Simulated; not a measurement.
# Mo: a trial structure relaxed, part 2 of 4

Aim: relax Mo from this start, C type (P6_3/mmc, No. 194), and see where it ends.

DFT PBE, scalar-relativistic, plane waves, PAW. The steps go on from the part before.

### 3 A loose first relaxation

A COD entry behind a cell of this session may itself be a prediction, so a difference from it is no test against experiment.

input.yaml reads:

```yaml
crystal:
  lattice:
    - [3.4257329142, 0.0, 0.0]
    - [-1.7128664571, 2.9667717303, 0.0]
    - [0.0, 0.0, 11.188342067]
  atoms:
    - { symbol: Mo, position: [0.0, 0.0, 0.09375] }
    - { symbol: Mo, position: [0.0, 0.0, 0.59375] }
    - { symbol: Mo, position: [0.0, 0.0, 0.40625] }
    - { symbol: Mo, position: [0.0, 0.0, 0.90625] }
    - { symbol: Mo, position: [0.3333333333, 0.6666666667, 0.15625] }
    - { symbol: Mo, position: [0.6666666667, 0.3333333333, 0.65625] }
    - { symbol: Mo, position: [0.3333333333, 0.6666666667, 0.34375] }
    - { symbol: Mo, position: [0.6666666667, 0.3333333333, 0.84375] }
basis:
  ecutwfc: 420
kpoints:
  mp_grid: { grid: [6, 6, 2] }
hamiltonian:
  xc: pbe
scf:
  occupations: { method: gaussian, width: 0.1 }
  lower_state_search: "off"
output:
  forces: true
  stress: true
  eigenvalues: true
relax:
  adjacent_minimum: "off"
  f_tol: 0.04
  max_steps: 70
  cell: { stress_tol: 0.4 }
```

Output:

```text
Warning: RAYON_NUM_THREADS=1 ignored (pool sized by the plan → 1); use --threads N
Engine: dft, x86_64-unknown-linux-gnu
Pseudopotentials: kind: paw
Pseudopotential: Mo, paw, valence charge 14, recommended cutoff 420 eV (normal), Mo.paw
Functional definition: PBE
  parameter kappa = 0.804
  parameter beta = 0.06672455060314922
  exchange = pbe_x(kappa = kappa, mu = beta*pi^2/3)
  correlation = pbe_c(beta = beta)
Crystal: 8 atoms, lattice volume = 113.711 Å³
Basis set: ecut = 420 eV, 2209 PW (Γ), exchange–correlation on 48×48×150 points (8 copies of the dense FFT grid, shifted against one another)
Bands: 68, of which v1, the nominal top of the filled ones, is band 56 counted from 1 (55 counted from 0)
Symmetry: 24 space group operations
Space group: P63/mmc (ITA 194), of the structure as read, at distance tolerance 4.8e-5 Å
k-points: 14 of 72
Non-local potential: Mo, projectors of the file, l = 0: 3, l = 1: 2, l = 2: 2, l = 3: 1
PAW form: soft (Blöchl's): semilocal exchange-correlation on the pseudo side does not see the compensation charge
PAW one-centre angular grid: Mo, 590 points (default); XC on 64 Gauss nodes
Initial density: superposition of atomic densities (neutral atoms: chi_scale 0, normalization atom), corrected by the library's trained network
Initial wavefunctions: pseudopotential atomic-orbital guess
Functional: x = pbe(κ = 0.804, μ = 0.2195149727645171), c = pbe(β = 0.06672455060314922)
SCF iter   1: F=—  HF=-39610.392783 eV  |F-HF|=—  |Δ(HF+E_count)|=         —  Δρ=1.84e-2  dr2=1.92e-1  ethr=1.77e-3  ⟨swp⟩=5.2  Hψ=3307  notcnv=0
preconditioner: auto → Kerker (q_TF=auto, 2.721 Å⁻¹)  [metal: Δε(μ)=0.016 eV  Ē_g=5.440 eV  σ=0.100 eV  W_gap=0.09  n_scr=50 (ndim 8)  ℏωp=24.1 eV  f_vac=0.000  D(μ)=6.51/eV (n_scr^D=64)]
SCF iter   2: F=—  HF=-39610.442554 eV  |F-HF|=—  |Δ(HF+E_count)|=   4.98e-2  Δρ=1.05e-2  dr2=6.26e-2  ethr=1.71e-4  ⟨swp⟩=1.0  Hψ=1106  notcnv=0
SCF iter   3: F=—  HF=-39610.454190 eV  |F-HF|=—  |Δ(HF+E_count)|=   1.16e-2  Δρ=1.35e-3  dr2=2.55e-3  ethr=5.59e-5  ⟨swp⟩=2.4  Hψ=1462  notcnv=0
SCF iter   4: F=—  HF=-39610.453965 eV  |F-HF|=—  |Δ(HF+E_count)|=   2.25e-4  Δρ=2.85e-4  dr2=7.92e-5  ethr=2.28e-6  ⟨swp⟩=2.0  Hψ=1239  notcnv=0
SCF iter   5: F=—  HF=-39610.453974 eV  |F-HF|=—  |Δ(HF+E_count)|=   9.42e-6  Δρ=1.02e-4  dr2=1.10e-5  ethr=7.07e-8  ⟨swp⟩=2.3  Hψ=1590  notcnv=0
SCF iter   6: F=—  HF=-39610.453977 eV  |F-HF|=—  |Δ(HF+E_count)|=   3.33e-6  Δρ=2.23e-5  dr2=6.98e-7  ethr=9.84e-9  ⟨swp⟩=2.0  Hψ=1203  notcnv=0
SCF iter   7: F=-39610.453978 eV  HF=-39610.453978 eV  |F-HF|=1.74e-9  |Δ(HF+E_count)|=   2.71e-7  Δρ=5.55e-6  dr2=3.89e-8  ethr=8.93e-11  ⟨swp⟩=8.8  Hψ=3516  notcnv=0
SCF 1 converged in 7 iterations: F = -39610.453978 eV  dr2 = 3.89e-8
relax step   1: F+E_penalty+E_count = -39610.45397753 eV  Δ(F+E_penalty+E_count) = +0.000e0 eV  max|allowed force component| = 4.888e-1 eV/Å  Δτ_max = 0.0000 Å  P = +138.918 GPa  Ω = 113.711 Å³  (7 SCF iters, dr2 threshold 1.00e-7 eV, accepted)
[... from here on, the SCF cycles and remarks between the steps are left out ...]
relax step   2: F+E_penalty+E_count = -39621.37631287 eV  Δ(F+E_penalty+E_count) = -1.092e1 eV  max|allowed force component| = 9.357e-1 eV/Å  Δτ_max = 0.0046 Å  P = +74.564 GPa  Ω = 130.569 Å³  energy of the carried Pulay correction = -5.955e-3 eV  (6 SCF iters, dr2 threshold 8.00e-7 eV, accepted)
relax step   3: F+E_penalty+E_count = -39627.15937149 eV  Δ(F+E_penalty+E_count) = -5.783e0 eV  max|allowed force component| = 5.529e-1 eV/Å  Δτ_max = 0.0174 Å  P = +37.702 GPa  Ω = 147.237 Å³  energy of the carried Pulay correction = -1.109e-2 eV  (6 SCF iters, dr2 threshold 8.00e-7 eV, accepted)
relax step   4: F+E_penalty+E_count = -39629.73711123 eV  Δ(F+E_penalty+E_count) = -2.578e0 eV  max|allowed force component| = 4.457e-1 eV/Å  Δτ_max = 0.0222 Å  P = +16.442 GPa  Ω = 162.049 Å³  energy of the carried Pulay correction = -1.515e-2 eV  (6 SCF iters, dr2 threshold 8.00e-7 eV, accepted)
relax step   5: F+E_penalty+E_count = -39630.64762145 eV  Δ(F+E_penalty+E_count) = -9.105e-1 eV  max|allowed force component| = 2.969e-1 eV/Å  Δτ_max = 0.0307 Å  P = +5.136 GPa  Ω = 172.051 Å³  energy of the carried Pulay correction = -1.765e-2 eV  (7 SCF iters, dr2 threshold 8.00e-7 eV, accepted)
relax step   6: F+E_penalty+E_count = -39631.06773541 eV  Δ(F+E_penalty+E_count) = -4.201e-1 eV  max|allowed force component| = 1.862e-1 eV/Å  Δτ_max = 0.0354 Å  P = -0.848 GPa  Ω = 176.084 Å³  energy of the carried Pulay correction = -1.862e-2 eV  (6 SCF iters, dr2 threshold 8.00e-7 eV, accepted)
relax step   7: F+E_penalty+E_count = -39631.76614331 eV  Δ(F+E_penalty+E_count) = -6.984e-1 eV  max|allowed force component| = 3.737e-1 eV/Å  Δτ_max = 0.0366 Å  P = -5.693 GPa  Ω = 175.110 Å³  energy of the carried Pulay correction = -1.839e-2 eV  (6 SCF iters, dr2 threshold 8.00e-7 eV, accepted)
relax step   8: F+E_penalty+E_count = -39632.90437029 eV  Δ(F+E_penalty+E_count) = -1.138e0 eV  max|allowed force component| = 2.567e-1 eV/Å  Δτ_max = 0.0373 Å  P = -11.397 GPa  Ω = 171.076 Å³  energy of the carried Pulay correction = -1.742e-2 eV  (6 SCF iters, dr2 threshold 8.00e-7 eV, accepted)
relax step   9: F+E_penalty+E_count = -39634.28715374 eV  Δ(F+E_penalty+E_count) = -1.383e0 eV  max|allowed force component| = 9.757e-1 eV/Å  Δτ_max = 0.0353 Å  P = -17.009 GPa  Ω = 163.708 Å³  energy of the carried Pulay correction = -1.558e-2 eV  (6 SCF iters, dr2 threshold 8.00e-7 eV, accepted)
relax step  10: F+E_penalty+E_count = -39635.98904200 eV  Δ(F+E_penalty+E_count) = -1.702e0 eV  max|allowed force component| = 3.555e-1 eV/Å  Δτ_max = 0.0063 Å  P = -7.681 GPa  Ω = 149.135 Å³  energy of the carried Pulay correction = -1.164e-2 eV  (6 SCF iters, dr2 threshold 8.00e-7 eV, accepted)
relax step  11: F+E_penalty+E_count = -39637.02849135 eV  Δ(F+E_penalty+E_count) = -1.039e0 eV  max|allowed force component| = 1.005e0 eV/Å  Δτ_max = 0.0190 Å  P = -0.465 GPa  Ω = 136.999 Å³  energy of the carried Pulay correction = -8.017e-3 eV  (6 SCF iters, dr2 threshold 8.00e-7 eV, accepted)
relax step  12: F+E_penalty+E_count = -39637.49957428 eV  Δ(F+E_penalty+E_count) = -4.711e-1 eV  max|allowed force component| = 5.796e-1 eV/Å  Δτ_max = 0.0448 Å  P = -1.708 GPa  Ω = 128.367 Å³  energy of the carried Pulay correction = -5.224e-3 eV  (6 SCF iters, dr2 threshold 8.00e-7 eV, accepted)
relax step  13: F+E_penalty+E_count = -39637.54069743 eV  Δ(F+E_penalty+E_count) = -4.112e-2 eV  max|allowed force component| = 1.403e-1 eV/Å  Δτ_max = 0.0064 Å  P = +2.301 GPa  Ω = 128.113 Å³  energy of the carried Pulay correction = -5.139e-3 eV  (6 SCF iters, dr2 threshold 8.00e-7 eV, accepted)
relax step  14: F+E_penalty+E_count = -39637.54674849 eV  Δ(F+E_penalty+E_count) = -6.051e-3 eV  max|allowed force component| = 1.001e-1 eV/Å  Δτ_max = 0.0006 Å  P = -0.071 GPa  Ω = 129.033 Å³  energy of the carried Pulay correction = -5.446e-3 eV  (6 SCF iters, dr2 threshold 8.00e-7 eV, accepted)
relax step  15: F+E_penalty+E_count = -39637.54810051 eV  Δ(F+E_penalty+E_count) = -1.352e-3 eV  max|allowed force component| = 1.804e-2 eV/Å  Δτ_max = 0.0022 Å  P = +0.021 GPa  Ω = 129.056 Å³  energy of the carried Pulay correction = -5.454e-3 eV  (6 SCF iters, dr2 threshold 8.00e-7 eV, accepted)
relax step  16: F+E_penalty+E_count = -39640.22160290 eV  Δ(F+E_penalty+E_count) = -2.674e0 eV  max|allowed force component| = 4.335e-1 eV/Å  Δτ_max = 0.0000 Å  P = +19.135 GPa  Ω = 129.056 Å³  stress off target by 5.28e1 GPa  SCF on the basis re-selected at this cell (its energy is not comparable with the rows above)  (7 SCF iters)
relax step  17: F+E_penalty+E_count = -39641.37600387 eV  Δ(F+E_penalty+E_count) = -1.154e0 eV  max|allowed force component| = 2.305e-1 eV/Å  Δτ_max = 0.0019 Å  P = +11.985 GPa  Ω = 130.268 Å³  energy of the carried Pulay correction = -3.423e-4 eV  (6 SCF iters, dr2 threshold 8.00e-7 eV, accepted)
relax step  18: F+E_penalty+E_count = -39642.04022032 eV  Δ(F+E_penalty+E_count) = -6.642e-1 eV  max|allowed force component| = 3.562e-2 eV/Å  Δτ_max = 0.0015 Å  P = +5.989 GPa  Ω = 131.593 Å³  energy of the carried Pulay correction = -7.306e-4 eV  (6 SCF iters, dr2 threshold 8.00e-7 eV, accepted)
relax step  19: F+E_penalty+E_count = -39642.28275590 eV  Δ(F+E_penalty+E_count) = -2.425e-1 eV  max|allowed force component| = 2.760e-1 eV/Å  Δτ_max = 0.0044 Å  P = +1.457 GPa  Ω = 132.955 Å³  energy of the carried Pulay correction = -1.146e-3 eV  (6 SCF iters, dr2 threshold 8.00e-7 eV, accepted)
relax step  20: F+E_penalty+E_count = -39642.39920768 eV  Δ(F+E_penalty+E_count) = -1.165e-1 eV  max|allowed force component| = 3.271e-1 eV/Å  Δτ_max = 0.0212 Å  P = +1.183 GPa  Ω = 131.360 Å³  energy of the carried Pulay correction = -6.440e-4 eV  (6 SCF iters, dr2 threshold 8.00e-7 eV, accepted)
relax step  21: F+E_penalty+E_count = -39642.42401172 eV  Δ(F+E_penalty+E_count) = -2.480e-2 eV  max|allowed force component| = 5.029e-1 eV/Å  Δτ_max = 0.0288 Å  P = -1.210 GPa  Ω = 132.073 Å³  energy of the carried Pulay correction = -8.550e-4 eV  (6 SCF iters, dr2 threshold 8.00e-7 eV, accepted)
relax step  22: F+E_penalty+E_count = -39642.48057952 eV  Δ(F+E_penalty+E_count) = -5.657e-2 eV  max|allowed force component| = 1.126e-1 eV/Å  Δτ_max = 0.0094 Å  P = +0.521 GPa  Ω = 130.951 Å³  energy of the carried Pulay correction = -5.116e-4 eV  (6 SCF iters, dr2 threshold 8.00e-7 eV, accepted)
relax step  23: F+E_penalty+E_count = -39642.53667028 eV  Δ(F+E_penalty+E_count) = -5.609e-2 eV  max|allowed force component| = 9.035e-2 eV/Å  Δτ_max = 0.0050 Å  P = +3.992 GPa  Ω = 128.844 Å³  energy of the carried Pulay correction = +1.120e-4 eV  (6 SCF iters, dr2 threshold 8.00e-7 eV, accepted)
relax step  24: F+E_penalty+E_count = -39642.56077716 eV  Δ(F+E_penalty+E_count) = -2.411e-2 eV  max|allowed force component| = 1.423e-1 eV/Å  Δτ_max = 0.0052 Å  P = +0.962 GPa  Ω = 130.527 Å³  energy of the carried Pulay correction = -3.743e-4 eV  (6 SCF iters, dr2 threshold 8.00e-7 eV, accepted)
relax step  25: F+E_penalty+E_count = -39642.56459755 eV  Δ(F+E_penalty+E_count) = -3.820e-3 eV  max|allowed force component| = 3.264e-2 eV/Å  Δτ_max = 0.0037 Å  P = +0.171 GPa  Ω = 130.934 Å³  energy of the carried Pulay correction = -4.954e-4 eV  (6 SCF iters, dr2 threshold 8.00e-7 eV, accepted)
relax step  26: F+E_penalty+E_count = -39642.60842801 eV  Δ(F+E_penalty+E_count) = -4.383e-2 eV  max|allowed force component| = 4.149e-2 eV/Å  Δτ_max = 0.0000 Å  P = +0.759 GPa  Ω = 130.934 Å³  stress off target by 1.63e0 GPa  SCF on the basis re-selected at this cell (its energy is not comparable with the rows above)  (6 SCF iters)
relax step  27: F+E_penalty+E_count = -39642.59896823 eV  Δ(F+E_penalty+E_count) = +9.460e-3 eV  max|allowed force component| = 5.311e-2 eV/Å  Δτ_max = 0.0022 Å  P = +1.079 GPa  Ω = 130.864 Å³  energy of the carried Pulay correction = -6.477e-6 eV  (6 SCF iters, dr2 threshold 8.00e-7 eV, rejected (line search))
relax step  28: F+E_penalty+E_count = -39642.61132901 eV  Δ(F+E_penalty+E_count) = -2.901e-3 eV  max|allowed force component| = 1.572e-3 eV/Å  Δτ_max = 0.0010 Å  P = -0.138 GPa  Ω = 131.479 Å³  energy of the carried Pulay correction = -1.491e-4 eV  (6 SCF iters, accepted)
relax step  29: F+E_penalty+E_count = -39642.61145104 eV  Δ(F+E_penalty+E_count) = -1.220e-4 eV  max|allowed force component| = 1.609e-3 eV/Å  Δτ_max = 0.0000 Å  P = -0.139 GPa  Ω = 131.479 Å³  stress off target by 3.39e-1 GPa  SCF on the basis re-selected at this cell (its energy is not comparable with the rows above)  (7 SCF iters)
basis re-selected at this cell: Δ(F+E_penalty+E_count) = -1.220e-4 eV, ΔP = -0.001 GPa vs the last step (what re-selecting the basis moved, of the pressure what is left beyond the Pulay correction that the steps carried, after the strain that the cell walked since its last selection, with what the two solves' SCF thresholds leave and, on support functions, any second-order correction that the steps lacked; it is no measure of the basis error at this ecutwfc). This SCF's stress stands 3.39e-1 GPa from its target on what of the cell is left free (relax.cell.stress_tol is 4.00e-1 GPa) and its largest allowed force component is 1.61e-3 eV/Å (relax.f_tol is 4.00e-2 eV/Å): within both
SCF converged after 7 iterations
Free energy (F): -39642.611451 eV
Harris-Foulkes:  -39642.611451 eV  (|F-HF|=0.00e0)
Internal energy: -39642.545833 eV  (E = F + TS)
E sigma→0 (E₀):  -39642.578642 eV
Entropy (-TS):   -0.065618 eV (-8.202 meV/atom)
Fermi energy:    19.768203 eV
--- Per-component energies (eV) ---
  E_band       = -552.865078
  E_kinetic    = 3530.173629
  E_local      = -6752.623397  (includes V_loc(G=0)·N_el)
  E_nonlocal   = 1151.678537
  E_hartree    = 2250.952626
  E_xc         = -1465.022974
  E_vxc        = -1828.256074  (∫ρ·V_xc dr)
  E_paw        = -25613.032333  (= ΣΔE_a)
  E_vpaw       = -1155.743344  (= ΣTr[D̂ρ^β])
  E_aug_tail   = 0.000320  (compensation charges beyond the density's cutoff)
  E_ewald      = -12744.672241
  E_smearing   = -0.065618  (= −TS)
  E_closure    = 0.000000  (closes the sum)
  Σ components = -39642.611451   (vs F -39642.611451, Δ=0.00e0)
--- Forces (eV/Å), atoms counted from 1 ---
  atom   1  Mo     0.00000000    -0.00000000    -0.00160928
  atom   2  Mo     0.00000000     0.00000000    -0.00160928
  atom   3  Mo     0.00000000    -0.00000000     0.00160928
  atom   4  Mo     0.00000000     0.00000000     0.00160928
  atom   5  Mo     0.00000000     0.00000000    -0.00084204
  atom   6  Mo     0.00000000    -0.00000000    -0.00084204
  atom   7  Mo     0.00000000     0.00000000     0.00084204
  atom   8  Mo    -0.00000000    -0.00000000     0.00084204
  max |Σ_I F_I| component: 8.10e-18 eV/Å
--- Stress (GPa, compression-positive) ---
       -0.039321       0.000000       0.000000
        0.000000      -0.039321       0.000000
        0.000000       0.000000      -0.339185
  P = ⅓ Tr σ = -0.1393 GPa (-1.393 kbar)
--- Band table (eV; the first three rows and the last of 14) ---
  k-point 0: bands = ["-41.2128", "-41.1829", "-41.1816", "-41.1132", "-41.1012", "-41.0319", "-41.0301", "-40.9992", "-15.9646", "-15.7737", "-15.7676", "-15.3695", "-15.1737", "-14.7506", "-14.7468", "-14.5948", "-14.5948", "-14.5761", "-14.5761", "-14.5709", "-14.5709", "-14.5309", "-14.5247", "-14.5247", "-14.5191", "-14.5191", "-14.4725", "-14.4725", "-14.4671", "-14.4671", "-14.4480", "-14.4480", "12.9312", "13.4385", "13.4477", "14.3382", "14.6195", "15.1252", "15.1335", "15.5344", "16.8402", "16.9626", "17.1519", "17.1544", "18.8525", "18.8525", "18.9286", "18.9286", "18.9460", "18.9460", "19.0909", "19.0909", "19.0949", "19.2245", "19.2245", "19.3337", "19.3337", "19.4192", "19.4192", "19.4627", "19.4627", "19.4886", "19.4943", "20.2199", "20.8642", "20.8642", "21.1275", "21.1275"]
[... 3 lines left out ...]
--- Relaxed structure (26 steps of the walk, 25 accepted, 3 SCFs on fresh bases) ---
  F+E_penalty+E_count = -39642.61145104 eV   max|allowed force component| = 1.609e-3 eV/Å   (the final SCF, on the basis selected at the relaxed cell)
  cell:  # Å, volume = 131.4790 Å³
    - [2.7734361385841826, 4.357889108283967e-33, 0.0]
    - [-1.3867180692920913, 2.401866151787721, 0.0]
    - [0.0, 0.0, 19.737377077599138]
  atoms:
    - { symbol: Mo, position: [-2.7101538206981544e-33, 7.19628533815914e-33, 0.06513332715550413] }
    - { symbol: Mo, position: [-3.133712380501689e-34, -6.74998310895551e-33, 0.5651333271555041] }
    - { symbol: Mo, position: [-1.9252792556504475e-33, 8.07266062459536e-33, 0.4348666728444959] }
    - { symbol: Mo, position: [-4.294913150928155e-33, -6.87981648472384e-33, 0.9348666728444956] }
    - { symbol: Mo, position: [0.33333333333333326, 0.6666666666666666, 0.18489084464667394] }
    - { symbol: Mo, position: [0.6666666666666667, 0.3333333333333333, 0.6848908446466738] }
    - { symbol: Mo, position: [0.33333333333333326, 0.6666666666666666, 0.31510915535332606] }
    - { symbol: Mo, position: [0.6666666666666667, 0.3333333333333333, 0.8151091553533256] }
```

Wall time 2.5 min (1 thread of an x86-64 CPU, shared host); peak memory 0.55 GiB.

The steps of the relaxation:

```
step  E - E(step 1) (eV/cell)  largest force component (eV/Å)  pressure (GPa)  volume (Å³)
   1                   0.0000                          0.4888          138.92       113.71
   2                 -10.9223                          0.9357           74.56       130.57
   3                 -16.7054                          0.5529           37.70       147.24
   4                 -19.2831                          0.4457           16.44       162.05
   5                 -20.1936                          0.2969            5.14       172.05
   6                 -20.6138                          0.1862           -0.85       176.08
   7                 -21.3122                          0.3737           -5.69       175.11
   8                 -22.4504                          0.2567          -11.40       171.08
   9                 -23.8332                          0.9757          -17.01       163.71
  10                 -25.5351                          0.3555           -7.68       149.14
  11                 -26.5745                          1.0055           -0.47       137.00
  12                 -27.0456                          0.5796           -1.71       128.37
  13                 -27.0867                          0.1403            2.30       128.11
  14                 -27.0928                          0.1001           -0.07       129.03
  15                 -27.0941                          0.0180            0.02       129.06
  16                 -29.7676                          0.4335           19.14       129.06
  17                 -30.9220                          0.2305           11.99       130.27
  18                 -31.5862                          0.0356            5.99       131.59
  19                 -31.8288                          0.2760            1.46       132.96
  20                 -31.9452                          0.3271            1.18       131.36
  21                 -31.9700                          0.5029           -1.21       132.07
  22                 -32.0266                          0.1126            0.52       130.95
  23                 -32.0827                          0.0903            3.99       128.84
  24                 -32.1068                          0.1423            0.96       130.53
  25                 -32.1106                          0.0326            0.17       130.93
  26                 -32.1545                          0.0415            0.76       130.93
  27                 -32.1450                          0.0531            1.08       130.86
  28                 -32.1574                          0.0016           -0.14       131.48
  29                 -32.1575                          0.0016           -0.14       131.48
```

Step 1 is the start. Steps 16, 26, 29 each repeat the geometry before them on a plane-wave basis chosen anew, so the energy can jump there without any move. The walk judges its steps with a correction for the finite basis (Pulay term) that this column leaves out, so accepted steps can climb here and lower ones be refused.

|  | before | after | change |
| --- | --- | --- | --- |
| a (Å) | 3.426 | 2.773 | -19.0 % |
| b (Å) | 3.426 | 2.773 | -19.0 % |
| c (Å) | 11.188 | 19.737 | +76.4 % |
| volume (Å³/atom) | 14.21 | 16.43 | +15.6 % |
| shortest distance (Å) | 2.098 | 2.570 | +22.5 % |
| space group (0.01 Å) | P6_3/mmc | P6_3/mmc | same |

The run keeps the 24 symmetry operations of the start, so it could not have lowered the symmetry.

(Continued in part 3 of 4.)
